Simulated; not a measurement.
# SnO2: S on a O site

What does S on a O site do to the electrons of SnO2 (Pa-3 host)? The defect is relaxed in a supercell and its densities are compared with the perfect crystal's.

Program: an electronic-structure code. Level of theory: DFT PBE, scalar-relativistic, plane waves, PAW. These are calculated values, not measurements.

## 1. Starting point

The structure is cubic, space group Pa-3 (No. 205). Conventional cell: a = 5.175 Å, b = 5.175 Å, c = 5.175 Å, α = 90.00°, β = 90.00°, γ = 90.00°. Sn (site symmetry -3) is surrounded by 6 O at 2.11 Å. O (site symmetry 3) is surrounded by 3 Sn at 2.11 Å.

Coordinates:

```xyz
48
Lattice="-5.1753 5.1753 5.1753 5.1753 -5.1753 5.1753 5.1753 5.1753 -5.1753" Properties=species:S:1:pos:R:3 pbc="T T T"
Sn    0.0000    2.5876    2.5876
Sn    5.1753   -2.5876    2.5876
Sn    5.1753    2.5876   -2.5876
Sn    5.1753    2.5876    2.5876
Sn   -2.5876    2.5876    5.1753
Sn    2.5876   -2.5876    5.1753
Sn    2.5876    2.5876    0.0000
Sn    2.5876    2.5876    5.1753
Sn   -2.5876    5.1753    2.5876
Sn    2.5876    0.0000    2.5876
Sn    2.5876    5.1753   -2.5876
Sn    2.5876    5.1753    2.5876
Sn    0.0000    0.0000    0.0000
Sn    0.0000    0.0000    5.1753
Sn    0.0000    5.1753    0.0000
Sn    5.1753    0.0000    0.0000
O     1.7539    0.8337   -0.8337
O     1.7539    0.8337    4.3415
O     1.7539    6.0090   -0.8337
O     6.9292    0.8337   -0.8337
O     0.8337   -0.8337    1.7539
O     0.8337   -0.8337    6.9292
O     0.8337    4.3415    1.7539
O     6.0090   -0.8337    1.7539
O    -0.8337    1.7539    0.8337
O    -0.8337    1.7539    6.0090
O    -0.8337    6.9292    0.8337
O     4.3415    1.7539    0.8337
O    -1.7539    3.4214    3.4214
O     3.4214   -1.7539    3.4214
O     3.4214    3.4214   -1.7539
O     3.4214    3.4214    3.4214
O     1.7539    1.7539    1.7539
O     1.7539    1.7539    6.9292
O     1.7539    6.9292    1.7539
O     6.9292    1.7539    1.7539
O     0.8337    3.4214   -0.8337
O     0.8337    3.4214    4.3415
O     0.8337    8.5966   -0.8337
O     6.0090    3.4214   -0.8337
O    -0.8337    0.8337    3.4214
O    -0.8337    0.8337    8.5966
O    -0.8337    6.0090    3.4214
O     4.3415    0.8337    3.4214
O     3.4214   -0.8337    0.8337
O     3.4214   -0.8337    6.0090
O     3.4214    4.3415    0.8337
O     8.5966   -0.8337    0.8337
```

The runs take a perfect supercell of 48 atoms; the defect goes to fractional position (0.000, 0.089, 0.250).

## 2. The perfect supercell

input.yaml reads:

```yaml
crystal:
  lattice:
    - [-5.175256, 5.175256, 5.175256]
    - [5.175256, -5.175256, 5.175256]
    - [5.175256, 5.175256, -5.175256]
  atoms:
    - { symbol: Sn, position: [0.5, 0.25, 0.25] }
    - { symbol: Sn, position: [0.0, 0.75, 0.25] }
    - { symbol: Sn, position: [0.0, 0.25, 0.75] }
    - { symbol: Sn, position: [0.5, 0.75, 0.75] }
    - { symbol: Sn, position: [0.75, 0.25, 0.0] }
    - { symbol: Sn, position: [0.25, 0.75, 0.0] }
    - { symbol: Sn, position: [0.25, 0.25, 0.5] }
    - { symbol: Sn, position: [0.75, 0.75, 0.5] }
    - { symbol: Sn, position: [0.75, 0.0, 0.25] }
    - { symbol: Sn, position: [0.25, 0.5, 0.25] }
    - { symbol: Sn, position: [0.25, 0.0, 0.75] }
    - { symbol: Sn, position: [0.75, 0.5, 0.75] }
    - { symbol: Sn, position: [0.0, 0.0, 0.0] }
    - { symbol: Sn, position: [0.5, 0.5, 0.0] }
    - { symbol: Sn, position: [0.5, 0.0, 0.5] }
    - { symbol: Sn, position: [0.0, 0.5, 0.5] }
    - { symbol: O, position: [0.0, 0.088902, 0.25] }
    - { symbol: O, position: [0.5, 0.588902, 0.25] }
    - { symbol: O, position: [0.5, 0.088902, 0.75] }
    - { symbol: O, position: [0.0, 0.588902, 0.75] }
    - { symbol: O, position: [0.088902, 0.25, 0.0] }
    - { symbol: O, position: [0.588902, 0.75, 0.0] }
    - { symbol: O, position: [0.588902, 0.25, 0.5] }
    - { symbol: O, position: [0.088902, 0.75, 0.5] }
    - { symbol: O, position: [0.25, 0.0, 0.088902] }
    - { symbol: O, position: [0.75, 0.5, 0.088902] }
    - { symbol: O, position: [0.75, 0.0, 0.588902] }
    - { symbol: O, position: [0.25, 0.5, 0.588902] }
    - { symbol: O, position: [0.661098, 0.161098, 0.161098] }
    - { symbol: O, position: [0.161098, 0.661098, 0.161098] }
    - { symbol: O, position: [0.161098, 0.161098, 0.661098] }
    - { symbol: O, position: [0.661098, 0.661098, 0.661098] }
    - { symbol: O, position: [0.338902, 0.338902, 0.338902] }
    - { symbol: O, position: [0.838902, 0.838902, 0.338902] }
    - { symbol: O, position: [0.838902, 0.338902, 0.838902] }
    - { symbol: O, position: [0.338902, 0.838902, 0.838902] }
    - { symbol: O, position: [0.25, 0.0, 0.411098] }
    - { symbol: O, position: [0.75, 0.5, 0.411098] }
    - { symbol: O, position: [0.75, 0.0, 0.911098] }
    - { symbol: O, position: [0.25, 0.5, 0.911098] }
    - { symbol: O, position: [0.411098, 0.25, 0.0] }
    - { symbol: O, position: [0.911098, 0.75, 0.0] }
    - { symbol: O, position: [0.911098, 0.25, 0.5] }
    - { symbol: O, position: [0.411098, 0.75, 0.5] }
    - { symbol: O, position: [0.0, 0.411098, 0.25] }
    - { symbol: O, position: [0.5, 0.911098, 0.25] }
    - { symbol: O, position: [0.5, 0.411098, 0.75] }
    - { symbol: O, position: [0.0, 0.911098, 0.75] }
basis:
  ecutwfc: 420
  fft_grid_basis: typed
kpoints:
  mp_grid: { grid: [2, 2, 2] }
hamiltonian:
  xc: pbe
  pseudopotentials: { kind: paw }
scf:
  occupations: { method: gaussian, width: 0.05 }
output:
  forces: true
  stress: false
  eigenvalues: true
  bader: false
  write_density: true
  volumetric_format: npy
```

The run is started by

```sh
$ dft run input.yaml --threads 4 --pin off --max-ram 10240MiB --backend cpu --events-out ev --progress --plain --runs-dir out
```

Standard output, shortened:

```text
Warning: RAYON_NUM_THREADS=4 ignored (pool sized by the plan → 4); use --threads N
[...]
Pseudopotentials: kind: paw
Pseudopotential: Sn, paw, valence charge 14, recommended cutoff 420 eV (normal), Sn.paw
Pseudopotential: O, paw, valence charge 6, recommended cutoff 420 eV (normal), O.paw
Functional definition: PBE
[...]
Crystal: 48 atoms, lattice volume = 554.441 Å³
Basis set: ecut = 420 eV, 10833 PW (Γ), exchange–correlation on 120×120×120 points (8 copies of the dense FFT grid, shifted against one another)
Bands: 256, of which v1, the nominal top of the filled ones, is band 208 counted from 1 (207 counted from 0)
Symmetry: 96 space group operations
Space group: Pa-3 (ITA 205), of the structure as read, at distance tolerance 8.2e-5 Å
[...]
SCF iter   6: F=-114538.822529 eV  HF=-114538.822529 eV  |F-HF|=1.01e-8  |Δ(HF+E_count)|=   1.60e-6  Δρ=1.35e-6  dr2=6.29e-9  ethr=2.40e-11  ⟨swp⟩=10.7  Hψ=3081  notcnv=0
[...]
SCF converged after 6 iterations
Free energy (F): -114538.822529 eV
[...]
E sigma→0 (E₀):  -114538.822529 eV
Fermi energy:    10.337311 eV
[...]
--- Forces (eV/Å), atoms counted from 1 ---
  atom   1  Sn    -0.00000000    -0.00000000     0.00000000
  atom   2  Sn     0.00000000     0.00000000     0.00000000
  atom   3  Sn     0.00000000    -0.00000000     0.00000000
  atom   4  Sn    -0.00000000    -0.00000000     0.00000000
  atom   5  Sn    -0.00000000    -0.00000000     0.00000000
  atom   6  Sn    -0.00000000    -0.00000000    -0.00000000
  atom   7  Sn    -0.00000000    -0.00000000     0.00000000
  atom   8  Sn    -0.00000000     0.00000000     0.00000000
[...]
--- Band table (eV) ---
[...]
```

It took 7.8 s on 4 threads of Arm Neoverse V2, shared host; peak memory 2.1 GiB.

## 3. Relaxing the defect cell

Atoms within 3.2 Å of the site are nudged at random by about 0.03 Å, and the nearest get small starting moments, so that symmetry and spin can break.

input.yaml reads:

```yaml
crystal:
  lattice:
    - [-5.175256, 5.175256, 5.175256]
    - [5.175256, -5.175256, 5.175256]
    - [5.175256, 5.175256, -5.175256]
  atoms:
    - { symbol: Sn, position: [0.5, 0.25, 0.25] }
    - { symbol: Sn, position: [0.0045090764, 0.7557546483, 0.2506955625] }
    - { symbol: Sn, position: [0.0, 0.25, 0.75] }
    - { symbol: Sn, position: [0.5, 0.75, 0.75] }
    - { symbol: Sn, position: [0.75, 0.25, 0.0] }
    - { symbol: Sn, position: [0.25, 0.75, 0.0] }
    - { symbol: Sn, position: [0.2462931083, 0.2453314505, 0.4944463678], spin: 0.5 }
    - { symbol: Sn, position: [0.75, 0.75, 0.5] }
    - { symbol: Sn, position: [0.7549654237, 0.0059715108, 0.2529336455], spin: 0.5 }
    - { symbol: Sn, position: [0.25, 0.5, 0.25] }
    - { symbol: Sn, position: [0.25, 0.0, 0.75] }
    - { symbol: Sn, position: [0.75, 0.5, 0.75] }
    - { symbol: Sn, position: [0.0036537816, 0.0013668032, 0.0059434098], spin: 0.5 }
    - { symbol: Sn, position: [0.5, 0.5, 0.0] }
    - { symbol: Sn, position: [0.5, 0.0, 0.5] }
    - { symbol: Sn, position: [0.0, 0.5, 0.5] }
    - { symbol: S, position: [0.0037047472, 0.0879884508, 0.244214118], spin: 0.5 }
    - { symbol: O, position: [0.5, 0.588902, 0.25] }
    - { symbol: O, position: [0.5, 0.088902, 0.75] }
    - { symbol: O, position: [0.0, 0.588902, 0.75] }
    - { symbol: O, position: [0.088902, 0.25, 0.0] }
    - { symbol: O, position: [0.588902, 0.75, 0.0] }
    - { symbol: O, position: [0.588902, 0.25, 0.5] }
    - { symbol: O, position: [0.088902, 0.75, 0.5] }
    - { symbol: O, position: [0.25, 0.0, 0.088902] }
    - { symbol: O, position: [0.75, 0.5, 0.088902] }
    - { symbol: O, position: [0.75, 0.0, 0.588902] }
    - { symbol: O, position: [0.25, 0.5, 0.588902] }
    - { symbol: O, position: [0.661098, 0.161098, 0.161098] }
    - { symbol: O, position: [0.161098, 0.661098, 0.161098] }
    - { symbol: O, position: [0.161098, 0.161098, 0.661098] }
    - { symbol: O, position: [0.661098, 0.661098, 0.661098] }
    - { symbol: O, position: [0.3412002446, 0.3391901654, 0.3395964562] }
    - { symbol: O, position: [0.839507525, 0.8410172406, 0.3394345083] }
    - { symbol: O, position: [0.838902, 0.338902, 0.838902] }
    - { symbol: O, position: [0.338902, 0.838902, 0.838902] }
    - { symbol: O, position: [0.2508434762, -6.90376e-05, 0.411944452] }
    - { symbol: O, position: [0.75, 0.5, 0.411098] }
    - { symbol: O, position: [0.7488341971, -0.0017673047, 0.9073170052] }
    - { symbol: O, position: [0.25, 0.5, 0.911098] }
    - { symbol: O, position: [0.411098, 0.25, 0.0] }
    - { symbol: O, position: [0.9157420046, 0.7546669614, -0.0031359666] }
    - { symbol: O, position: [0.9118714193, 0.2447557053, 0.4970972544] }
    - { symbol: O, position: [0.411098, 0.75, 0.5] }
    - { symbol: O, position: [0.003957718, 0.4204195191, 0.2512166208] }
    - { symbol: O, position: [0.5, 0.911098, 0.25] }
    - { symbol: O, position: [0.5, 0.411098, 0.75] }
    - { symbol: O, position: [0.0, 0.911098, 0.75] }
magnetization:
  spin_polarized: true
basis:
  ecutwfc: 420
  fft_grid_basis: typed
kpoints:
  mp_grid: { grid: [2, 2, 2] }
hamiltonian:
  xc: pbe
  pseudopotentials: { kind: paw }
scf:
  occupations: { method: gaussian, width: 0.05 }
output:
  forces: true
  stress: false
  eigenvalues: false
  bader: false
  write_density: false
  volumetric_format: npy
  populations: true
relax:
  adjacent_minimum: "off"
  max_steps: 30
  f_tol: 0.05
```

The run is started by

```sh
$ dft run input.yaml --threads 4 --pin off --max-ram 10240MiB --backend cpu --events-out ev --progress --plain --runs-dir out
```

Standard output:

```text
settings of this run that can trade accuracy for cost: output.eigenvalues: false. Do not mix this run's numbers with those of runs without the same settings; the input reference describes each key
Warning: RAYON_NUM_THREADS=4 ignored (pool sized by the plan → 4); use --threads N
Engine: dft, aarch64-unknown-linux-gnu
[... 2 set-up lines as earlier in the session ...]
Pseudopotential: S, paw, valence charge 6, recommended cutoff 420 eV (normal), S.paw
[... 2 set-up lines as earlier in the session ...]
  parameter kappa = 0.804
  parameter beta = 0.06672455060314922
  exchange = pbe_x(kappa = kappa, mu = beta*pi^2/3)
  correlation = pbe_c(beta = beta)
Crystal: 48 atoms, lattice volume = 554.441 Å³
Basis set: ecut = 420 eV, 10833 PW (Γ), exchange–correlation on 120×120×120 points (8 copies of the dense FFT grid, shifted against one another)
Bands: 257, of which v1, the nominal top of the filled ones, is band 208 counted from 1 (207 counted from 0)
Symmetry: 1 space group operations
Space group: P1 (ITA 1), of the structure as read, at distance tolerance 8.2e-5 Å
Magnetic group: BNS 1.1 (UNI 1), of the structure as read, at distance tolerance 8.2e-5 Å
k-points: 8
Non-local potential: Sn, projectors of the file, l = 0: 2, l = 1: 2, l = 2: 2, l = 3: 2
Non-local potential: S, projectors of the file, l = 0: 2, l = 1: 2, l = 2: 2
Non-local potential: O, projectors of the file, l = 0: 2, l = 1: 2, l = 2: 1
PAW form: soft (Blöchl's): semilocal exchange-correlation on the pseudo side does not see the compensation charge
PAW one-centre angular grid: Sn, 590 points (default); XC on 64 Gauss nodes
PAW one-centre angular grid: S, 110 points (default); XC on 64 Gauss nodes
PAW one-centre angular grid: O, 110 points (default); XC on 64 Gauss nodes
Initial density: superposition of atomic densities (chi_scale 0.1, normalization cell, long waves kept (reshape's long-wave potential 0.19 eV rms))
Starting moments: Σ|m| = 2 μB on 4 of 48 sites
Initial wavefunctions: pseudopotential atomic-orbital guess
Functional: x = pbe(κ = 0.804, μ = 0.2195149727645171), c = pbe(β = 0.06672455060314922)
SCF iter   1: F=—  HF=-114875.358145 eV  |F-HF|=—  |Δ(HF+E_count)|=         —  Δρ=4.60e-2 (↑4.12e-2 ↓4.60e-2)  dr2=2.85e1  dr2_m=5.59e-1  M=0.000 μB ∫|m|=0.173 μB  β_m=0.30  ethr=3.10e-3  ⟨swp⟩=6.4  Hψ=17671  notcnv=0  defer=264
preconditioner: auto → Resta (q_TF=auto, 2.601 Å⁻¹)  ε∞=3.8  [insulator: Δε(μ)=1.078 eV  Ē_g=19.369 eV  σ=0.050 eV  W_gap=1.00  n_scr=176 (ndim 8)  ℏωp=32.2 eV  f_vac=0.000  D(μ)=0.00/eV (n_scr^D=0)  ε∞_Penn≈3.8]
spin=Collinear: Resta preconditioning applied to the charge; magnetization (m = ρ↑ − ρ↓) channel mixes plain (no charge-response kernel on spin).
SCF iter   2: F=—  HF=-114870.577796 eV  |F-HF|=—  |Δ(HF+E_count)|=    4.78e0  Δρ=3.05e-2 (↑2.70e-2 ↓3.05e-2)  dr2=1.08e1  dr2_m=2.76e-1  M=0.000 μB ∫|m|=0.136 μB  β_m=0.30  ethr=3.10e-3  ⟨swp⟩=3.0  Hψ=6676  notcnv=0  defer=680
SCF iter   3: F=—  HF=-114868.281428 eV  |F-HF|=—  |Δ(HF+E_count)|=    2.30e0  Δρ=1.37e-2 (↑1.20e-2 ↓1.37e-2)  dr2=1.39e0  dr2_m=1.37e-1  M=0.000 μB ∫|m|=0.104 μB  β_m=0.30  ethr=2.59e-3  ⟨swp⟩=3.2  Hψ=5122  notcnv=0  defer=680
SCF iter   4: F=—  HF=-114868.112997 eV  |F-HF|=—  |Δ(HF+E_count)|=   1.68e-1  Δρ=4.75e-3 (↑4.75e-3 ↓4.13e-3)  dr2=8.36e-2  dr2_m=6.82e-2  M=0.000 μB ∫|m|=0.079 μB  β_m=0.30  ethr=3.33e-4  ⟨swp⟩=3.2  Hψ=8164  notcnv=0  defer=692
SCF iter   5: F=—  HF=-114868.139836 eV  |F-HF|=—  |Δ(HF+E_count)|=   2.68e-2  Δρ=3.24e-3 (↑3.24e-3 ↓2.78e-3)  dr2=3.44e-2  dr2_m=3.40e-2  M=0.000 μB ∫|m|=0.062 μB  β_m=0.30  ethr=2.01e-5  ⟨swp⟩=1.5  Hψ=4196  notcnv=0  defer=692
SCF iter   6: F=—  HF=-114868.168277 eV  |F-HF|=—  |Δ(HF+E_count)|=   2.84e-2  Δρ=1.89e-3 (↑1.89e-3 ↓1.89e-3)  dr2=2.89e-3  dr2_m=1.70e-2  M=0.000 μB ∫|m|=0.047 μB  β_m=0.30  ethr=8.26e-6  ⟨swp⟩=2.1  Hψ=6777  notcnv=0  defer=692
[... 112 lines left out ...]
    - { symbol: O, position: [0.500326924084215, 0.09629830908193837, 0.7519500565501792] }
    - { symbol: O, position: [0.0028298711928366194, 0.5964635969449871, 0.7500043843601687] }
    - { symbol: O, position: [0.0889552062417035, 0.2451440024064644, -0.005414382252419581] }
    - { symbol: O, position: [0.5851477567139322, 0.7519225435249587, 0.004863740540486078] }
    - { symbol: O, position: [0.5753520374263835, 0.24766487999725392, 0.5015725310908877] }
    - { symbol: O, position: [0.0944113629517609, 0.7502071021182647, 0.502681969952311] }
    - { symbol: O, position: [0.24544412508286362, -0.0031354973667682, 0.07937183112195097] }
    - { symbol: O, position: [0.7476790778800193, 0.4973818876235452, 0.09086549514712304] }
    - { symbol: O, position: [0.7487471781528349, -0.004092542263589696, 0.572888881302714] }
    - { symbol: O, position: [0.2557551777182992, 0.5003888149813952, 0.5935055767464671] }
    - { symbol: O, position: [0.656862560333624, 0.15675711425913758, 0.16142549929554212] }
    - { symbol: O, position: [0.15948755604517098, 0.6563171262546603, 0.15595067028639534] }
    - { symbol: O, position: [0.17099864008652624, 0.16735931613136315, 0.6652809478136973] }
    - { symbol: O, position: [0.6775601711565449, 0.6729653632239512, 0.6750818558344996] }
    - { symbol: O, position: [0.35930635833144, 0.356384629094744, 0.35007227275604136] }
    - { symbol: O, position: [0.8388732957714646, 0.832078341490349, 0.33915152461311243] }
    - { symbol: O, position: [0.8377790531793706, 0.3333012163011206, 0.8363128241134286] }
    - { symbol: O, position: [0.34040881296392395, 0.8409601041236608, 0.839510014476447] }
    - { symbol: O, position: [0.2515190738585824, -0.006274760900442294, 0.4115275259635193] }
    - { symbol: O, position: [0.7497435650173034, 0.4960362023776419, 0.4125791952926297] }
    - { symbol: O, position: [0.7419340325505839, -0.00238756808233756, 0.8910593441323533] }
    - { symbol: O, position: [0.25029576685826693, 0.5010907399296642, 0.909960734967826] }
    - { symbol: O, position: [0.4108652558312033, 0.2513105644024477, 5.4298972219243846e-5] }
    - { symbol: O, position: [0.9112150054741722, 0.7426932291446315, -0.0011892831053096214] }
    - { symbol: O, position: [0.9004096727056643, 0.2561470968097128, 0.5084057073421431] }
    - { symbol: O, position: [0.4140280276347546, 0.7467886551438644, 0.5005909266491515] }
    - { symbol: O, position: [0.0005280091810676429, 0.4300838161265062, 0.24982515301054] }
    - { symbol: O, position: [0.4870318713292669, 0.9120244028416942, 0.2521643798894941] }
    - { symbol: O, position: [0.5163381770602313, 0.42556433865175447, 0.7632927410416226] }
    - { symbol: O, position: [-0.0018013874807674274, 0.909768724363168, 0.7339888548129705] }
--- Löwdin populations: 48 sites ---
  site symbol       q [e]    m [muB]
     0     Sn     12.3247    -0.0000
     1     Sn     12.3257    -0.0000
     2     Sn     12.3246    -0.0000
     3     Sn     12.3247    -0.0000
     4     Sn     12.3285     0.0000
     5     Sn     12.3093    -0.0000
     6     Sn     12.4419    -0.0000
     7     Sn     12.3155    -0.0000
     8     Sn     12.4419    -0.0000
     9     Sn     12.3285     0.0000
    10     Sn     12.3093    -0.0000
    11     Sn     12.3155    -0.0000
    12     Sn     12.4419    -0.0000
    13     Sn     12.3093    -0.0000
    14     Sn     12.3155    -0.0000
    15     Sn     12.3285    -0.0000
    16      S      6.2421     0.0000
    17      O      6.7834    -0.0000
    18      O      6.7834    -0.0000
    19      O      6.7834    -0.0000
    20      O      6.7878    -0.0000
    21      O      6.7891     0.0000
    22      O      6.7706    -0.0000
    23      O      6.7797    -0.0000
    24      O      6.7891     0.0000
    25      O      6.7797    -0.0000
    26      O      6.7706    -0.0000
    27      O      6.7878    -0.0000
    28      O      6.7878    -0.0000
    29      O      6.7797    -0.0000
    30      O      6.7891     0.0000
    31      O      6.7705    -0.0000
    32      O      6.7837    -0.0000
    33      O      6.7845     0.0000
    34      O      6.7859     0.0000
    35      O      6.7827    -0.0000
    36      O      6.7845     0.0000
    37      O      6.7859     0.0000
    38      O      6.7837    -0.0000
    39      O      6.7827    -0.0000
    40      O      6.7827    -0.0000
    41      O      6.7844     0.0000
    42      O      6.7837    -0.0000
    43      O      6.7859     0.0000
    44      O      6.7645     0.0000
    45      O      6.7765    -0.0000
    46      O      6.7765    -0.0000
    47      O      6.7764    -0.0000
  spilling = 0.004896 (of n_electrons = 416.000000)
settings of this run that can trade accuracy for cost: output.eigenvalues: false. Do not mix this run's numbers with those of runs without the same settings; the input reference describes each key
```

It took 4.3 min on 4 threads of Arm Neoverse V2, shared host; peak memory 3.8 GiB.

```
step  energy from step 1 (eV)  largest force component (eV/Å)
   1                    0.000                           9.486
   2                   -3.126                           2.398
   3                   -3.693                           0.699
   4                   -3.860                           0.143
   5                   -3.884                           0.035
```

(Part 1 of 4 ends here.)
